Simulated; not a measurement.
# RbAu: what changed settings do

The task: vary one input for RbAu at random, run each variation, and where one fails, undo its changes one group at a time.

Computed with an electronic-structure code (DFT PBE, scalar-relativistic, plane waves, PAW for the reference; the trials change it, as their inputs show, unless a step's input says otherwise).

9 further runs of the same task are left out: 4 that didn't finish, 5 set aside as unsound or not needed.

### 1 The structure to begin with

Symmetry: Pm-3m, No. 221, cubic system. The conventional cell has a = 4.098 Å, b = 4.098 Å, c = 4.098 Å, α = 90.00°, β = 90.00°, γ = 90.00°. Rb (site symmetry m-3m) has 8 Au at 3.55 Å as nearest neighbours. Au (site symmetry m-3m) has 8 Rb at 3.55 Å as nearest neighbours.

Structure file:

```cif
data_structure
_symmetry_space_group_name_H-M 'Pm-3m'
_symmetry_Int_Tables_number 221
_cell_length_a 4.0980
_cell_length_b 4.0980
_cell_length_c 4.0980
_cell_angle_alpha 90.000
_cell_angle_beta 90.000
_cell_angle_gamma 90.000
_cell_volume 68.82
loop_
_atom_site_label
_atom_site_type_symbol
_atom_site_symmetry_multiplicity
_atom_site_Wyckoff_symbol
_atom_site_fract_x
_atom_site_fract_y
_atom_site_fract_z
_atom_site_occupancy
Rb1 Rb 1 b 0.50000 0.50000 0.50000 1
Au1 Au 1 a 0.00000 0.00000 0.00000 1
```

Source of the structure: the Crystallography Open Database. It is taken as it stands there.

### 2 The reference input

input.yaml reads:

```yaml
crystal:
  lattice:
    - [4.098, 0.0, 0.0]
    - [0.0, 4.098, 0.0]
    - [0.0, 0.0, 4.098]
  atoms:
    - { symbol: Rb, position: [0.5, 0.5, 0.5] }
    - { symbol: Au, position: [0.0, 0.0, 0.0] }
basis:
  ecutwfc: 420
kpoints:
  mp_grid: { grid: [4, 4, 4] }
hamiltonian:
  xc: pbe
scf:
  occupations: { method: gaussian, width: 0.1 }
output:
  forces: true
  stress: true
  eigenvalues: true
```

Its results, from an earlier run: -8208.5871 eV/atom at zero smearing, pressure 1.21 GPa, largest force 0.000 eV/Å, gap on the mesh 0.22 eV, in 6 SCF cycles and 1.9 s.

These settings were drawn at random to show what each does; none of the numbers is a converged property of the crystal. Energies are extrapolated to zero smearing. Many trials also carry a cap on SCF cycles, which stays when other changes are undone.

### 3 Trial 1

input.yaml reads:

```yaml
crystal:
  lattice:
    - [4.098, 0.0, 0.0]
    - [0.0, 4.098, 0.0]
    - [0.0, 0.0, 4.098]
  atoms:
    - { symbol: Rb, position: [0.5, 0.5, 0.5] }
    - { symbol: Au, position: [0.0, 0.0, 0.0] }
total_charge: -1
basis:
  ecutwfc: 420
kpoints:
  mp_grid: { kspacing: 0.41 }
hamiltonian:
  xc: pbe
  hubbard: { sites: [{ species: Au, l: d, u_eff: 7.9 }] }
  dispersion: d4
scf:
  occupations: { method: tetrahedron_uncorrected }
output:
  forces: true
  stress: true
  eigenvalues: true
```

On the command line:

```sh
$ dft run input.yaml --threads 1 --pin off --max-ram 1331MiB --backend cpu --events-out ev --progress --plain --runs-dir out
```

What it wrote, shortened:

```text
Warning: RAYON_NUM_THREADS=1 ignored (pool sized by the plan → 1); use --threads N
Rb: projections on atomic orbitals take those of the free atom [Ar 3d10] 4s2 4p6 5s1, of charge +0.00 (hamiltonian.pseudopotentials.projection_atoms); the dataset's partial waves leave at most 2.5e-6 of an orbital's norm unspanned inside its sphere
Au: projections on atomic orbitals take those of the free atom [Kr 4d10 4f14] 5s2 5p6 5d10 6s1, of charge +0.00 (hamiltonian.pseudopotentials.projection_atoms); the dataset's partial waves leave at most 9.9e-5 of an orbital's norm unspanned inside its sphere
band count auto-derived: 20 (N_el = 29.0; filled up to band 15; 19 by the electrons, moments and atoms)
[...]
Pseudopotentials: kind: paw
Pseudopotential: Rb, paw, valence charge 9, recommended cutoff 420 eV (normal), Rb.paw
Pseudopotential: Au, paw, valence charge 19, recommended cutoff 420 eV (normal), Au.paw
Functional definition: PBE
[...]
Crystal: 2 atoms, lattice volume = 68.820 Å³
Basis set: ecut = 420 eV, 1357 PW (Γ), exchange–correlation on 60×60×60 points (8 copies of the dense FFT grid, shifted against one another)
Bands: 20, of which v1, the nominal top of the filled ones, is band 15 counted from 1 (14 counted from 0)
Symmetry: 48 space group operations
Space group: Pm-3m (ITA 221), of the structure as read, at distance tolerance 4.1e-5 Å
k-points: 10 of 64
[...]
SCF iter   1: F=—  HF=-16423.208549 eV  |F-HF|=—  |Δ(HF+E_count)|=         —  Δρ=2.39e-1  dr2=6.71e1  ethr=3.10e-3  ⟨swp⟩=6.2  Hψ=1088  notcnv=0
[...]
SCF iter   9: F=-16408.794252 eV  HF=-16408.794252 eV  |F-HF|=2.55e-8  |Δ(HF+E_count)|=   1.25e-7  Δρ=7.12e-6  dr2=6.43e-8  ethr=3.45e-10  ⟨swp⟩=7.0  Hψ=817  notcnv=0
[...]
SCF converged after 9 iterations
Free energy (F): -16408.794252 eV
[...]
E sigma→0 (E₀):  -16408.794252 eV
Entropy (-TS):   -0.015614 eV (-7.807 meV/atom)
Fermi energy:    8.828175 eV
[...]
--- Forces (eV/Å), atoms counted from 1 ---
  atom   1  Rb    -0.00000000     0.00000000    -0.00000000
  atom   2  Au    -0.00000000     0.00000000     0.00000000
[...]
--- Stress (GPa, compression-positive) ---
       -4.464629      -0.000000       0.000000
        0.000000      -4.464629       0.000000
        0.000000       0.000000      -4.464629
  P = ⅓ Tr σ = -4.4646 GPa (-44.646 kbar)
--- Band table (eV; the first three rows and the last of 10) ---
  k-point 0: bands = ["-96.5603", "-48.0087", "-48.0087", "-48.0087", "-20.1079", "-4.0939", "-4.0939", "-4.0939", "0.3826", "0.3826", "0.9198", "0.9198", "0.9198", "3.0158", "11.3610", "11.3610", "13.2672", "13.2672", "13.2672", "15.7154"]
[...]
Occupation matrices written to <dir>
```

Wall time 5.5 s (1 thread of an x86-64 CPU, shared host); peak memory 0.33 GiB.

The run converges in 9 SCF iterations on 10 irreducible k-points: pressure -4.46 GPa (with the neutralising background of the charged cell), no gap on the mesh. It warns that the count of filled bands differs between k-points. Under a U the state reached may not be the lowest.

### 4 Trial 2

input.yaml reads:

```yaml
crystal:
  lattice:
    - [4.098, 0.0, 0.0]
    - [0.0, 4.098, 0.0]
    - [0.0, 0.0, 4.098]
  atoms:
    - { symbol: Rb, position: [0.5, 0.5, 0.5], spin: 4.0 }
    - { symbol: Au, position: [0.0, 0.0, 0.0] }
basis:
  ecutwfc: 420
kpoints:
  mp_grid: { grid: [4, 4, 4] }
hamiltonian:
  xc: pbe
  hubbard: { sites: [{ species: Au, l: d, u_eff: 7.3 }] }
  dispersion: d2
scf:
  occupations: { method: gaussian, width: 0.1 }
  lower_state_search: "off"
  max_iter: 55
output:
  forces: true
  stress: true
  eigenvalues: true
  populations: true
magnetization:
  spin_polarized: true
```

On the command line:

```sh
$ dft run input.yaml --threads 1 --pin off --max-ram 1331MiB --backend cpu --events-out ev --progress --plain --runs-dir out
```

What it wrote:

```text
Error: YAML parse error: error: line 16 column 15: hamiltonian.dispersion: `d2` is not `none`, `rvv10`, `d3bj`, `d3bjatm`, `d4` or a map `{method: …, s8: …, a1: …, a2_bohr: …}` (numbers without units, a2 in bohr) or `{method: …, functional: …}`
  --> <input>:16:15
   |
14 |   xc: pbe
15 |   hubbard: { sites: [{ species: Au, l: d, u_eff: 7.3 }] }
16 |   dispersion: d2
   |               ^ hamiltonian.dispersion: `d2` is not `none`, `rvv10`, `d3bj`, `d3bjatm`, `d4` or a map `{method: …, s8: …, a1: …, a2_bohr: …}` (numbers without units, a2 in bohr) or `{method: …, functional: …}`
17 | scf:
18 |   occupations: { method: gaussian, width: 0.1 }
   |
```

It took 0.03 s on 1 thread, shared host; peak memory 0.05 GiB.

The program refuses the input.

### 5 Trial 2, with the dispersion correction set back

Edit input.yaml of step 4 so:

```diff
@@ -15,3 +15,2 @@
   hubbard: { sites: [{ species: Au, l: d, u_eff: 7.3 }] }
-  dispersion: d2
 scf:
```

On the command line:

```sh
$ dft run input.yaml --threads 1 --pin off --max-ram 1331MiB --backend cpu --events-out ev --progress --plain --runs-dir out
```

What it wrote, shortened:

```text
Warning: RAYON_NUM_THREADS=1 ignored (pool sized by the plan → 1); use --threads N
Rb: projections on atomic orbitals take those of the free atom [Ar 3d10] 4s2 4p6 5s1, of charge +0.00 (hamiltonian.pseudopotentials.projection_atoms); the dataset's partial waves leave at most 2.5e-6 of an orbital's norm unspanned inside its sphere
Au: projections on atomic orbitals take those of the free atom [Kr 4d10 4f14] 5s2 5p6 5d10 6s1, of charge +0.00 (hamiltonian.pseudopotentials.projection_atoms); the dataset's partial waves leave at most 9.9e-5 of an orbital's norm unspanned inside its sphere
[...]
Pseudopotentials: kind: paw
Pseudopotential: Rb, paw, valence charge 9, recommended cutoff 420 eV (normal), Rb.paw
Pseudopotential: Au, paw, valence charge 19, recommended cutoff 420 eV (normal), Au.paw
Functional definition: PBE
[...]
Crystal: 2 atoms, lattice volume = 68.820 Å³
Basis set: ecut = 420 eV, 1357 PW (Γ), exchange–correlation on 60×60×60 points (8 copies of the dense FFT grid, shifted against one another)
[...]
WARN: the starting moments were not kept: the SCF closed with an absolute magnetisation of 1.2e-6 μB, where they sum to 4 μB in size (1 site). That is at most 0.1 of that sum. Measured as dr2_m measures the in/out step, that magnetisation stands 8.6e-14 eV from none, at or under the [...]
Per-site moments (μB) at R_I (Å): [(-5.335197869092373e-8, 1.4639509931923098), (1.2105614390760378e-7, 1.4639509931923098)]
Free energy (F): -16417.017778 eV
[...]
E sigma→0 (E₀):  -16417.016748 eV
Entropy (-TS):   -0.002060 eV (-1.030 meV/atom)
Fermi energy:    7.500108 eV
[...]
--- Forces (eV/Å), atoms counted from 1 ---
  atom   1  Rb     0.00000000     0.00000000     0.00000000
  atom   2  Au    -0.00000000     0.00000000    -0.00000000
[...]
--- Stress (GPa, compression-positive) ---
        1.507027      -0.000000       0.000000
       -0.000000       1.507027       0.000000
        0.000000       0.000000       1.507027
  P = ⅓ Tr σ = 1.5070 GPa (15.070 kbar)
--- Band table (eV; the first three rows and the last of 20) ---
  k-point 0 ↑: bands = ["-96.2944", "-47.7723", "-47.7723", "-47.7723", "-19.8196", "-3.7934", "-3.7934", "-3.7934", "0.9332", "0.9332", "1.4486", "1.4486", "1.4486", "3.4689", "11.9815", "11.9815", "13.7168", "13.7168", "13.7168", "16.0997"]
[...]
Occupation matrices written to <dir>
--- Löwdin populations: 2 sites ---
  site symbol       q [e]    m [muB]
     0     Rb      8.3347    -0.0000
     1     Au     19.6046     0.0000
  spilling = 0.002165 (of n_electrons = 28.000000)
```

Run time: 8.6 s. Hardware: 1 thread of an x86-64 CPU, shared host; peak memory 0.35 GiB.

The run converges in 13 SCF iterations on 10 irreducible k-points: pressure 1.51 GPa, gap between the k-points 0.12 eV, cell moment 0.00 μB. It warns that the starting moments were lost. Under a U the state reached may not be the lowest.

### 6 Trial 3

input.yaml reads:

```yaml
crystal:
  lattice:
    - [4.098, 0.0, 0.0]
    - [0.0, 4.098, 0.0]
    - [0.0, 0.0, 4.098]
  atoms:
    - { symbol: Rb, position: [0.855, 0.882, 1.466] }
    - { symbol: Au, position: [0.355, 0.382, 0.966] }
total_charge: -0.1
basis:
  ecutwfc: 420
  ecutrho_ratio: 10
kpoints:
  mp_grid: { grid: [4, 4, 3] }
hamiltonian:
  xc: lda
scf:
  occupations: { method: gaussian, width: 0.1 }
  max_iter: 96
output:
  forces: true
  stress: true
  eigenvalues: true
spin: 2
```

On the command line:

```sh
$ dft run input.yaml --threads 1 --pin off --max-ram 1331MiB --backend cpu --events-out ev --progress --plain --runs-dir out
```

What it wrote:

```text
Error: YAML parse error: error: line 24 column 1: unknown field `spin`, expected one of crystal, accuracy, basis, kpoints, hamiltonian, magnetization, projection, total_charge, correlation, batch, efield, external_charges, scf, relax, neb, saddle, md, ramp, phonons, dielectric, real_time, elastic, magnetic_configurations, gw, evaluate, workflow, output, checkpoint, execution
  --> <input>:24:1
   |
22 |   stress: true
23 |   eigenvalues: true
24 | spin: 2
   | ^ unknown field `spin`, expected one of crystal, accuracy, basis, kpoints, hamiltonian, magnetization, projection, total_charge, correlation, batch, efield, external_charges, scf, relax, neb, saddle, md, ramp, phonons, dielectric, real_time, elastic, magnetic_configurations, gw, evaluate, workflow, output, checkpoint, execution
```

Wall time 0.04 s (1 thread, shared host); peak memory 0.05 GiB.

The program refuses the input.

(Continued in part 2 of 2.)
